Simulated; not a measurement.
# Ga2Pt: structure types compared

Aim: relax 2 candidate structures of Ga2Pt by the same steps and rank them by energy.

Computed with an electronic-structure code (DFT PBE, scalar-relativistic, plane waves, PAW, unless a step's input says otherwise).

### Step 1. The structure to begin with

Symmetry: Fm-3m, No. 225, cubic system. The conventional cell has a = 5.911 Å, b = 5.911 Å, c = 5.911 Å, α = 90.00°, β = 90.00°, γ = 90.00°. Around Ga (site symmetry -43m) lie 4 Pt at 2.56 Å. Around Pt (site symmetry m-3m) lie 8 Ga at 2.56 Å.

Coordinates:

```
Ga Pt
1.0
     0.00000    2.95550    2.95550
     2.95550    0.00000    2.95550
     2.95550    2.95550    0.00000
Ga Pt
2 1
Direct
  0.25000 0.25000 0.25000
  0.75000 0.75000 0.75000
  0.00000 0.00000 0.00000
```

This is candidate A: structure reported for this formula (Fm-3m, No. 225).

### Step 2. Quick check of gap, pressure and forces (candidate A)

File input.yaml:

```yaml
crystal:
  lattice:
    - [0.0, 2.9555, 2.9555]
    - [2.9555, 0.0, 2.9555]
    - [2.9555, 2.9555, 0.0]
  atoms:
    - { symbol: Ga, position: [0.25, 0.25, 0.25] }
    - { symbol: Ga, position: [0.75, 0.75, 0.75] }
    - { symbol: Pt, position: [0.0, 0.0, 0.0] }
basis:
  ecutwfc: 420
kpoints:
  mp_grid: { grid: [6, 6, 6] }
hamiltonian:
  xc: pbe
scf:
  occupations: { method: gaussian, width: 0.1 }
  lower_state_search: "off"
output:
  forces: true
  stress: true
  eigenvalues: true
```

Command:

```bash
dft run input.yaml --threads 1 --pin off --max-ram 2560MiB --backend cpu --events-out ev --progress --plain --runs-dir out
```

What it wrote, cut to the lines that bear on the results:

```text
Warning: RAYON_NUM_THREADS=1 ignored (pool sized by the plan → 1); use --threads N
[...]
Pseudopotentials: kind: paw
Pseudopotential: Ga, paw, valence charge 13, recommended cutoff 420 eV (normal), Ga.paw
Pseudopotential: Pt, paw, valence charge 18, recommended cutoff 420 eV (normal), Pt.paw
Functional definition: PBE
[...]
Crystal: 3 atoms, lattice volume = 51.632 Å³
Basis set: ecut = 420 eV, 965 PW (Γ), exchange–correlation on 60×60×60 points (8 copies of the dense FFT grid, shifted against one another)
Bands: 27, of which v1, the nominal top of the filled ones, is band 22 counted from 1 (21 counted from 0)
Symmetry: 48 space group operations
Space group: Fm-3m (ITA 225), of the structure as read, at distance tolerance 3.7e-5 Å
k-points: 16 of 216
[...]
SCF iter   1: F=—  HF=-20090.724580 eV  |F-HF|=—  |Δ(HF+E_count)|=         —  Δρ=1.17e-3  dr2=2.12e-4  ethr=1.77e-3  ⟨swp⟩=5.6  Hψ=1650  notcnv=0
[...]
SCF iter   6: F=-20090.725647 eV  HF=-20090.725647 eV  |F-HF|=9.75e-10  |Δ(HF+E_count)|=   4.07e-8  Δρ=2.87e-6  dr2=2.13e-9  ethr=2.27e-10  ⟨swp⟩=5.6  Hψ=1653  notcnv=0
[...]
SCF converged after 6 iterations
Free energy (F): -20090.725647 eV
[...]
E sigma→0 (E₀):  -20090.722441 eV
Entropy (-TS):   -0.006412 eV (-2.137 meV/atom)
Fermi energy:    13.796256 eV
[...]
--- Forces (eV/Å), atoms counted from 1 ---
  atom   1  Ga     0.00000000    -0.00000000    -0.00000000
  atom   2  Ga     0.00000000     0.00000000    -0.00000000
  atom   3  Pt    -0.00000000    -0.00000000    -0.00000000
[...]
--- Stress (GPa, compression-positive) ---
        6.258749       0.000000      -0.000000
        0.000000       6.258749      -0.000000
       -0.000000       0.000000       6.258749
  P = ⅓ Tr σ = 6.2587 GPa (62.587 kbar)
--- Band table (eV; the first three rows and the last of 16) ---
  k-point 0: bands = ["-84.9128", "-39.1626", "-39.1626", "-39.1626", "-1.1906", "-1.1906", "-1.0844", "-1.0844", "-1.0844", "-0.9130", "-0.9130", "-0.9130", "-0.7746", "-0.7746", "2.7136", "8.7983", "8.7983", "8.7983", "10.5126", "10.5126", "14.0080", "19.0792", "19.0792", "19.0792", [...]
[...]
```

Wall time 1.1 s (1 thread of Arm Neoverse V2, shared host); peak memory 0.31 GiB.

The probe gives pressure 6.3 GPa, largest force 0.00 eV/Å, gap on this mesh none (metal). Stress or forces are large, so a loose relaxation on a coarse mesh comes first.

### Step 3. Coarse relaxation (candidate A)

input.yaml, as its differences from that of step 2:

```diff
@@ -22 +22,6 @@
   eigenvalues: true
+relax:
+  adjacent_minimum: "off"
+  f_tol: 0.04
+  max_steps: 70
+  cell: { stress_tol: 0.4 }
```

Command:

```bash
dft run input.yaml --threads 1 --pin off --max-ram 2560MiB --backend cpu --events-out ev --progress --plain --runs-dir out
```

What it wrote:

```text
Warning: RAYON_NUM_THREADS=1 ignored (pool sized by the plan → 1); use --threads N
Engine: dft, aarch64-unknown-linux-gnu
[... 4 set-up lines as earlier in the session ...]
  parameter kappa = 0.804
  parameter beta = 0.06672455060314922
  exchange = pbe_x(kappa = kappa, mu = beta*pi^2/3)
  correlation = pbe_c(beta = beta)
Crystal: 3 atoms, lattice volume = 51.632 Å³
Basis set: ecut = 420 eV, 965 PW (Γ), exchange–correlation on 60×60×60 points (8 copies of the dense FFT grid, shifted against one another)
Bands: 27, of which v1, the nominal top of the filled ones, is band 22 counted from 1 (21 counted from 0)
[... 2 set-up lines as earlier in the session ...]
k-points: 16 of 216
Non-local potential: Ga, projectors of the file, l = 0: 2, l = 1: 2, l = 2: 3, l = 3: 1
Non-local potential: Pt, projectors of the file, l = 0: 3, l = 1: 2, l = 2: 2, l = 3: 1
PAW form: soft (Blöchl's): semilocal exchange-correlation on the pseudo side does not see the compensation charge
PAW one-centre angular grid: Ga, 590 points (default); XC on 64 Gauss nodes
PAW one-centre angular grid: Pt, 590 points (default); XC on 64 Gauss nodes
Initial density: superposition of atomic densities (neutral atoms: chi_scale 0, normalization atom), corrected by the library's trained network
Initial wavefunctions: pseudopotential atomic-orbital guess
Functional: x = pbe(κ = 0.804, μ = 0.2195149727645171), c = pbe(β = 0.06672455060314922)
SCF iter   1: F=—  HF=-20090.724580 eV  |F-HF|=—  |Δ(HF+E_count)|=         —  Δρ=1.17e-3  dr2=2.12e-4  ethr=1.77e-3  ⟨swp⟩=5.6  Hψ=1650  notcnv=0
preconditioner: auto → LDOS  [insulator: Δε(μ)=0.187 eV  Ē_g=14.901 eV  σ=0.100 eV  W_gap=0.61  n_scr=14 (ndim 8)  ℏωp=31.0 eV  f_vac=0.036  D(μ)=1.28/eV (n_scr^D=8)  ε∞_Penn≈5.3  β→1.0]
SCF iter   2: F=—  HF=-20090.725670 eV  |F-HF|=—  |Δ(HF+E_count)|=   1.09e-3  Δρ=3.71e-4  dr2=4.10e-5  ethr=4.82e-7  ⟨swp⟩=2.9  Hψ=1034  notcnv=0
SCF iter   3: F=—  HF=-20090.725663 eV  |F-HF|=—  |Δ(HF+E_count)|=   7.17e-6  Δρ=2.20e-4  dr2=1.40e-5  ethr=9.32e-8  ⟨swp⟩=2.0  Hψ=703  notcnv=0
SCF iter   4: F=—  HF=-20090.725648 eV  |F-HF|=—  |Δ(HF+E_count)|=   1.49e-5  Δρ=7.54e-5  dr2=1.74e-6  ethr=3.17e-8  ⟨swp⟩=2.0  Hψ=600  notcnv=0
SCF iter   5: F=—  HF=-20090.725647 eV  |F-HF|=—  |Δ(HF+E_count)|=   1.17e-6  Δρ=1.81e-5  dr2=1.03e-7  ethr=3.95e-9  ⟨swp⟩=2.0  Hψ=701  notcnv=0
SCF iter   6: F=-20090.725647 eV  HF=-20090.725647 eV  |F-HF|=9.75e-10  |Δ(HF+E_count)|=   4.07e-8  Δρ=2.87e-6  dr2=2.13e-9  ethr=2.27e-10  ⟨swp⟩=5.6  Hψ=1653  notcnv=0
SCF 1 converged in 6 iterations: F = -20090.725647 eV  dr2 = 2.13e-9
relax step   1: F+E_penalty+E_count = -20090.72564717 eV  Δ(F+E_penalty+E_count) = +0.000e0 eV  max|allowed force component| = 3.084e-17 eV/Å  Δτ_max = 0.0000 Å  P = +6.259 GPa  Ω = 51.632 Å³  (6 SCF iters, dr2 threshold 1.00e-7 eV, accepted)
Crystal: 3 atoms, lattice volume = 54.799 Å³
Basis set: ecut = 420 eV, 1067 PW (Γ), exchange–correlation on 60×60×60 points (8 copies of the dense FFT grid, shifted against one another)
Initial density: handed on by an earlier stage of this run
Initial wavefunctions: those handed on with the density
iter 1 solved again at ethr=7.47e-5 eV; its pass at ethr=3.10e-3 eV (dr2=3.29e-2 eV) is discarded
SCF iter   1: F=—  HF=-20090.778168 eV  |F-HF|=—  |Δ(HF+E_count)|=         —  Δρ=6.43e-3  dr2=3.36e-2  ethr=7.47e-5  ⟨swp⟩=1.3  Hψ=2176  notcnv=0
preconditioner: auto → Kerker (q_TF=auto, 2.630 Å⁻¹)  [metal: Δε(μ)=0.076 eV  Ē_g=14.558 eV  σ=0.100 eV  W_gap=0.40  n_scr=14 (ndim 8)  ℏωp=30.1 eV  f_vac=0.045  D(μ)=0.85/eV (n_scr^D=0)]
SCF iter   2: F=—  HF=-20090.771800 eV  |F-HF|=—  |Δ(HF+E_count)|=   6.37e-3  Δρ=2.37e-3  dr2=2.18e-3  ethr=7.47e-5  ⟨swp⟩=2.0  Hψ=487  notcnv=0
preconditioner: auto → none  [insulator: Δε(μ)=0.171 eV  Ē_g=14.568 eV  σ=0.100 eV  W_gap=0.65  n_scr=14 (ndim 8)  ℏωp=30.1 eV  f_vac=0.045  D(μ)=0.91/eV (n_scr^D=0)  ε∞_Penn≈5.3]
SCF iter   3: F=—  HF=-20090.771822 eV  |F-HF|=—  |Δ(HF+E_count)|=   2.17e-5  Δρ=8.40e-4  dr2=1.73e-4  ethr=4.95e-6  ⟨swp⟩=2.1  Hψ=609  notcnv=0
SCF iter   4: F=—  HF=-20090.771955 eV  |F-HF|=—  |Δ(HF+E_count)|=   1.32e-4  Δρ=1.88e-4  dr2=1.22e-5  ethr=3.93e-7  ⟨swp⟩=2.0  Hψ=758  notcnv=0
SCF iter   5: F=—  HF=-20090.771945 eV  |F-HF|=—  |Δ(HF+E_count)|=   9.55e-6  Δρ=3.70e-5  dr2=6.21e-7  ethr=2.76e-8  ⟨swp⟩=2.1  Hψ=756  notcnv=0
SCF iter   6: F=-20090.771946 eV  HF=-20090.771946 eV  |F-HF|=2.23e-8  |Δ(HF+E_count)|=   8.22e-7  Δρ=6.21e-6  dr2=2.43e-8  ethr=6.82e-10  ⟨swp⟩=6.4  Hψ=2122  notcnv=0
SCF 2 converged in 6 iterations: F = -20090.771946 eV  dr2 = 2.43e-8
relax step   2: F+E_penalty+E_count = -20090.77194587 eV  Δ(F+E_penalty+E_count) = -4.630e-2 eV  max|allowed force component| = 8.172e-17 eV/Å  Δτ_max = 0.0000 Å  P = -1.002 GPa  Ω = 54.799 Å³  energy of the carried Pulay correction = -1.488e-3 eV  (6 SCF iters, dr2 threshold 3.00e-7 eV, accepted)
Crystal: 3 atoms, lattice volume = 54.339 Å³
iter 1 solved again at ethr=1.11e-6 eV; its pass at ethr=3.10e-3 eV (dr2=4.89e-4 eV) is discarded
SCF iter   1: F=—  HF=-20090.773850 eV  |F-HF|=—  |Δ(HF+E_count)|=         —  Δρ=8.74e-4  dr2=6.02e-4  ethr=1.11e-6  ⟨swp⟩=2.0  Hψ=2111  notcnv=0
preconditioner: auto → LDOS  [insulator: Δε(μ)=0.132 eV  Ē_g=14.621 eV  σ=0.100 eV  W_gap=0.56  n_scr=14 (ndim 8)  ℏωp=30.2 eV  f_vac=0.043  D(μ)=0.99/eV (n_scr^D=8)  ε∞_Penn≈5.3  β→1.0]
SCF iter   2: F=—  HF=-20090.773781 eV  |F-HF|=—  |Δ(HF+E_count)|=   6.85e-5  Δρ=5.47e-4  dr2=1.93e-4  ethr=1.11e-6  ⟨swp⟩=2.0  Hψ=556  notcnv=0
preconditioner: auto → none  [insulator: Δε(μ)=0.125 eV  Ē_g=14.619 eV  σ=0.100 eV  W_gap=0.50  n_scr=14 (ndim 8)  ℏωp=30.2 eV  f_vac=0.044  D(μ)=0.96/eV (n_scr^D=0)  ε∞_Penn≈5.3  β→0.5]
SCF iter   3: F=—  HF=-20090.773733 eV  |F-HF|=—  |Δ(HF+E_count)|=   4.89e-5  Δρ=7.71e-5  dr2=2.13e-6  ethr=4.39e-7  ⟨swp⟩=2.0  Hψ=517  notcnv=0
SCF iter   4: F=-20090.773733 eV  HF=-20090.773733 eV  |F-HF|=4.13e-9  |Δ(HF+E_count)|=   7.23e-7  Δρ=1.19e-5  dr2=5.86e-8  ethr=6.82e-10  ⟨swp⟩=6.0  Hψ=2081  notcnv=0
SCF 3 converged in 4 iterations: F = -20090.773733 eV  dr2 = 5.86e-8
relax step   3: F+E_penalty+E_count = -20090.77373326 eV  Δ(F+E_penalty+E_count) = -1.787e-3 eV  max|allowed force component| = 1.234e-16 eV/Å  Δτ_max = 0.0000 Å  P = -0.091 GPa  Ω = 54.339 Å³  energy of the carried Pulay correction = -1.278e-3 eV  (4 SCF iters, dr2 threshold 3.00e-7 eV, accepted)
Initial wavefunctions: pseudopotential atomic-orbital guess (no wavefunctions were taken with the density)
iter 1 solved again at ethr=2.49e-8 eV; its pass at ethr=3.10e-3 eV (dr2=1.10e-5 eV) is discarded
SCF iter   1: F=—  HF=-20090.771676 eV  |F-HF|=—  |Δ(HF+E_count)|=         —  Δρ=7.50e-4  dr2=8.40e-6  ethr=2.49e-8  ⟨swp⟩=3.8  Hψ=2963  notcnv=0
preconditioner: auto → none  [insulator: Δε(μ)=0.127 eV  Ē_g=14.621 eV  σ=0.100 eV  W_gap=0.52  n_scr=14 (ndim 8)  ℏωp=30.2 eV  f_vac=0.044  D(μ)=0.97/eV (n_scr^D=0)  ε∞_Penn≈5.3]
SCF iter   2: F=—  HF=-20090.774073 eV  |F-HF|=—  |Δ(HF+E_count)|=   2.40e-3  Δρ=3.77e-4  dr2=2.57e-6  ethr=1.91e-8  ⟨swp⟩=2.1  Hψ=708  notcnv=0
SCF iter   3: F=—  HF=-20090.774842 eV  |F-HF|=—  |Δ(HF+E_count)|=   7.69e-4  Δρ=9.50e-5  dr2=3.25e-6  ethr=5.85e-9  ⟨swp⟩=2.3  Hψ=784  notcnv=0
SCF iter   4: F=—  HF=-20090.774864 eV  |F-HF|=—  |Δ(HF+E_count)|=   2.20e-5  Δρ=3.97e-5  dr2=2.18e-7  ethr=5.85e-9  ⟨swp⟩=3.0  Hψ=778  notcnv=0
SCF iter   5: F=—  HF=-20090.774871 eV  |F-HF|=—  |Δ(HF+E_count)|=   7.51e-6  Δρ=6.03e-6  dr2=4.22e-9  ethr=4.95e-10  ⟨swp⟩=2.0  Hψ=538  notcnv=0
SCF iter   6: F=-20090.774871 eV  HF=-20090.774871 eV  |F-HF|=1.88e-9  |Δ(HF+E_count)|=   1.40e-7  Δρ=9.62e-7  dr2=4.69e-10  ethr=4.36e-12  ⟨swp⟩=4.0  Hψ=1515  notcnv=0
SCF 4 converged in 6 iterations: F = -20090.774871 eV  dr2 = 4.69e-10
relax step   4: F+E_penalty+E_count = -20090.77487136 eV  Δ(F+E_penalty+E_count) = -1.138e-3 eV  max|allowed force component| = 9.252e-17 eV/Å  Δτ_max = 0.0000 Å  P = -0.107 GPa  Ω = 54.339 Å³  stress off target by 1.07e-1 GPa  SCF on the basis re-selected at this cell (its energy is not comparable with the rows above)  (6 SCF iters)
basis re-selected at this cell: Δ(F+E_penalty+E_count) = -1.138e-3 eV, ΔP = -0.016 GPa vs the last step (what re-selecting the basis moved, of the pressure what is left beyond the Pulay correction that the steps carried, after the strain that the cell walked since its last selection, with what the two solves' SCF thresholds leave and, on support functions, any second-order correction that the steps lacked; it is no measure of the basis error at this ecutwfc). This SCF's stress stands 1.07e-1 GPa from its target on what of the cell is left free (relax.cell.stress_tol is 4.00e-1 GPa) and its largest allowed force component is 9.25e-17 eV/Å (relax.f_tol is 4.00e-2 eV/Å): within both
SCF converged after 6 iterations
Free energy (F): -20090.774871 eV
Harris-Foulkes:  -20090.774871 eV  (|F-HF|=1.88e-9)
Internal energy: -20090.770028 eV  (E = F + TS)
E sigma→0 (E₀):  -20090.772449 eV
Entropy (-TS):   -0.004844 eV (-1.615 meV/atom)
Fermi energy:    12.825891 eV
--- Per-component energies (eV) ---
  E_band       = -308.077748
  E_kinetic    = 869.928061
  E_local      = -5709.624530  (includes V_loc(G=0)·N_el)
  E_nonlocal   = 1048.586025
  E_hartree    = 2508.279807
  E_xc         = -400.417181
  E_vxc        = -419.467210  (∫ρ·V_xc dr)
  E_paw        = -13433.096499  (= ΣΔE_a)
  E_vpaw       = -1114.060280  (= ΣTr[D̂ρ^β])
  E_aug_tail   = -0.000023  (compensation charges beyond the density's cutoff)
  E_ewald      = -4974.425688
  E_smearing   = -0.004844  (= −TS)
  E_closure    = 0.000000  (closes the sum)
  Σ components = -20090.774871   (vs F -20090.774871, Δ=0.00e0)
--- Forces (eV/Å), atoms counted from 1 ---
  atom   1  Ga    -0.00000000     0.00000000     0.00000000
  atom   2  Ga     0.00000000    -0.00000000    -0.00000000
  atom   3  Pt    -0.00000000     0.00000000     0.00000000
  max |Σ_I F_I| component: 9.25e-18 eV/Å
--- Stress (GPa, compression-positive) ---
       -0.106793       0.000000       0.000000
        0.000000      -0.106793      -0.000000
        0.000000       0.000000      -0.106793
  P = ⅓ Tr σ = -0.1068 GPa (-1.068 kbar)
--- Band table (eV; the first three rows and the last of 16) ---
  k-point 0: bands = ["-85.6815", "-39.9200", "-39.9200", "-39.9200", "-2.0314", "-2.0314", "-1.9412", "-1.9412", "-1.9412", "-1.7907", "-1.7907", "-1.7907", "-1.6711", "-1.6711", "2.2075", "8.1718", "8.1718", "8.1718", "9.7764", "9.7764", "12.8130", "17.9143", "17.9143", "17.9143", "17.9738", "17.9738", "17.9738"]
  k-point 1: bands = ["-85.6815", "-39.9205", "-39.9201", "-39.9201", "-2.0070", "-2.0070", "-1.9444", "-1.9311", "-1.9311", "-1.8000", "-1.8000", "-1.7935", "-1.6962", "-1.6962", "2.5804", "7.6846", "8.3142", "8.3142", "9.7189", "9.7189", "13.0615", "14.8398", "16.3259", "16.3259", "18.1499", "18.5284", "18.5284"]
  k-point 2: bands = ["-85.6815", "-39.9215", "-39.9202", "-39.9202", "-1.9415", "-1.9415", "-1.9321", "-1.9038", "-1.9038", "-1.8260", "-1.8260", "-1.8195", "-1.7626", "-1.7626", "3.6110", "6.7859", "8.5510", "8.5510", "9.7421", "9.7421", "10.8834", "14.8728", "14.8728", "15.2875", "17.1267", "18.2482", "18.2482"]
  k-point 15: bands = ["-85.6815", "-39.9217", "-39.9211", "-39.9208", "-1.9699", "-1.9658", "-1.9337", "-1.8846", "-1.8645", "-1.8513", "-1.8512", "-1.8020", "-1.7907", "-1.7225", "6.2053", "6.4117", "7.3895", "8.8035", "9.5822", "9.8740", "10.0394", "10.6336", "11.9377", "16.0965", "18.4939", "19.4055", "22.0539"]
--- Relaxed structure (3 steps of the walk, 3 accepted, 1 SCFs on fresh bases) ---
  F+E_penalty+E_count = -20090.77487136 eV   max|allowed force component| = 9.252e-17 eV/Å   (the final SCF, on the basis selected at the relaxed cell)
  cell:  # Å, volume = 54.3393 Å³
    - [9.681206862501621e-34, 3.00626976245942, 3.00626976245942]
    - [3.00626976245942, -2.5476860164477955e-34, 3.00626976245942]
    - [3.00626976245942, 3.00626976245942, -4.0762976263164716e-34]
  atoms:
    - { symbol: Ga, position: [0.25, 0.25, 0.25] }
    - { symbol: Ga, position: [0.7499999999999999, 0.7499999999999999, 0.7499999999999999] }
    - { symbol: Pt, position: [-3.8170875112564e-34, 4.457416951496803e-34, 6.652185704264262e-35] }
```

Wall time 4.8 s (1 thread of Arm Neoverse V2, shared host); peak memory 0.33 GiB.

Relaxation path:

```
step  E - E(step 1) (eV/cell)  largest force component (eV/Å)  pressure (GPa)  volume (Å³)
   1                   0.0000                          0.0000            6.26        51.63
   2                  -0.0463                          0.0000           -1.00        54.80
   3                  -0.0481                          0.0000           -0.09        54.34
   4                  -0.0492                          0.0000           -0.11        54.34
```

Step 1 is the start. Step 4 repeats the geometry before it on a plane-wave basis chosen anew for that cell, so its energy need not be comparable with the rows above.

Lengths and angles in the start's conventional setting:

|  | before | after | change |
| --- | --- | --- | --- |
| a (Å) | 5.911 | 6.013 | +1.7 % |
| b (Å) | 5.911 | 6.013 | +1.7 % |
| c (Å) | 5.911 | 6.013 | +1.7 % |
| volume (Å³/atom) | 17.21 | 18.11 | +5.2 % |
| shortest distance (Å) | 2.560 | 2.604 | +1.7 % |
| space group (0.01 Å) | Fm-3m | Fm-3m | same |

The run keeps the 48 symmetry operations of the start, so it could not have lowered the symmetry.

### Step 4. Full relaxation (candidate A)

File input.yaml:

```yaml
crystal:
  lattice:
    - [0.0, 3.0062697625, 3.0062697625]
    - [3.0062697625, 0.0, 3.0062697625]
    - [3.0062697625, 3.0062697625, 0.0]
  atoms:
    - { symbol: Ga, position: [0.25, 0.25, 0.25] }
    - { symbol: Ga, position: [0.75, 0.75, 0.75] }
    - { symbol: Pt, position: [0.0, 0.0, 0.0] }
basis:
  ecutwfc: 420
kpoints:
  mp_grid: { grid: [14, 14, 14] }
hamiltonian:
  xc: pbe
scf:
  occupations: { method: gaussian, width: 0.1 }
output:
  forces: true
  stress: true
  eigenvalues: true
relax:
  adjacent_minimum: "off"
  f_tol: 0.01
  max_steps: 80
  cell: { stress_tol: 0.05 }
```

Command:

```bash
dft run input.yaml --threads 1 --pin off --max-ram 2560MiB --backend cpu --events-out ev --progress --plain --runs-dir out
```

What it wrote, cut to the lines that bear on the results:

```text
Warning: RAYON_NUM_THREADS=1 ignored (pool sized by the plan → 1); use --threads N
[...]
[... 4 set-up lines as earlier in the session ...]
[...]
Crystal: 3 atoms, lattice volume = 54.339 Å³
Basis set: ecut = 420 eV, 1067 PW (Γ), exchange–correlation on 60×60×60 points (8 copies of the dense FFT grid, shifted against one another)
Bands: 27, of which v1, the nominal top of the filled ones, is band 22 counted from 1 (21 counted from 0)
[... 1 set-up line as earlier in the session ...]
Space group: Fm-3m (ITA 225), of the structure as read, at distance tolerance 3.8e-5 Å
k-points: 104 of 2744
[...]
SCF iter   1: F=—  HF=-20090.773930 eV  |F-HF|=—  |Δ(HF+E_count)|=         —  Δρ=1.88e-3  dr2=2.37e-3  ethr=1.77e-3  ⟨swp⟩=5.4  Hψ=10684  notcnv=0
[...]
  atom   3  Pt     0.00000000     0.00000000     0.00000000
[...]
--- Stress (GPa, compression-positive) ---
        0.032066       0.000000       0.000000
        0.000000       0.032066       0.000000
        0.000000       0.000000       0.032066
  P = ⅓ Tr σ = 0.0321 GPa (0.321 kbar)
--- Band table (eV; the first three rows and the last of 104) ---
[... band rows left out ...]
[...]
--- Relaxed structure (2 steps of the walk, 2 accepted, 1 SCFs on fresh bases) ---
  F+E_penalty+E_count = -20090.77466064 eV   max|allowed force component| = 1.557e-16 eV/Å   (the final SCF, on the basis selected at the relaxed cell)
  cell:  # Å, volume = 54.2604 Å³
    - [2.5476860164477947e-35, 3.0048145749128676, 3.0048145749128676]
    - [3.0048145749128676, 1.9107645123358464e-34, 3.0048145749128676]
    - [3.0048145749128676, 3.0048145749128676, 2.5476860164477947e-35]
  atoms:
    - { symbol: Ga, position: [0.25, 0.25, 0.25] }
    - { symbol: Ga, position: [0.7500000000000001, 0.7500000000000001, 0.7500000000000001] }
    - { symbol: Pt, position: [4.0262304038437634e-35, -3.759298001378984e-35, -4.782538877493973e-35] }
```

Wall time 18 s (1 thread of Arm Neoverse V2, shared host); peak memory 0.42 GiB.

Step by step:

```
step  energy from step 1 (eV/cell)  largest force component (eV/Å)  pressure (GPa)  volume (Å³)
   1                        0.0000                          0.0000           -0.12        54.34
   2                       -0.0001                          0.0000            0.03        54.26
   3                        0.0000                          0.0000            0.03        54.26
```

Step 1 is the start. Step 3 repeats the geometry before it on a plane-wave basis chosen anew for that cell, so its energy need not be comparable with the rows above.

Lengths and angles in the start's conventional setting:

|  | before | after | change |
| --- | --- | --- | --- |
| a (Å) | 6.013 | 6.010 | 0.0 % |
| b (Å) | 6.013 | 6.010 | 0.0 % |
| c (Å) | 6.013 | 6.010 | 0.0 % |
| volume (Å³/atom) | 18.11 | 18.09 | -0.1 % |
| shortest distance (Å) | 2.604 | 2.602 | 0.0 % |
| space group (0.01 Å) | Fm-3m | Fm-3m | same |

Forces and stress were held to the start's 48 operations: a distortion of lower symmetry was not tested.

### Step 5. Candidate B: cubic Laves (C15) type (Fd-3m, No. 227)

Symmetry: Fd-3m, No. 227, cubic system. Conventional cell: a = 7.461 Å, b = 7.461 Å, c = 7.461 Å, α = 90.00°, β = 90.00°, γ = 90.00°. Around Ga (site symmetry -3m) lie 6 Ga at 2.64 Å. Pt (site symmetry -43m) is surrounded by 12 Ga at 3.09 Å and 4 Pt at 3.23 Å.

```
Ga Pt
1.0
     0.00000    3.73035    3.73035
     3.73035    0.00000    3.73035
     3.73035    3.73035    0.00000
Ga Pt
4 2
Direct
  0.62500 0.62500 0.62500
  0.12500 0.62500 0.62500
  0.62500 0.62500 0.12500
  0.62500 0.12500 0.62500
  0.00000 0.00000 0.00000
  0.25000 0.25000 0.25000
```

[end of part 1 of 2]
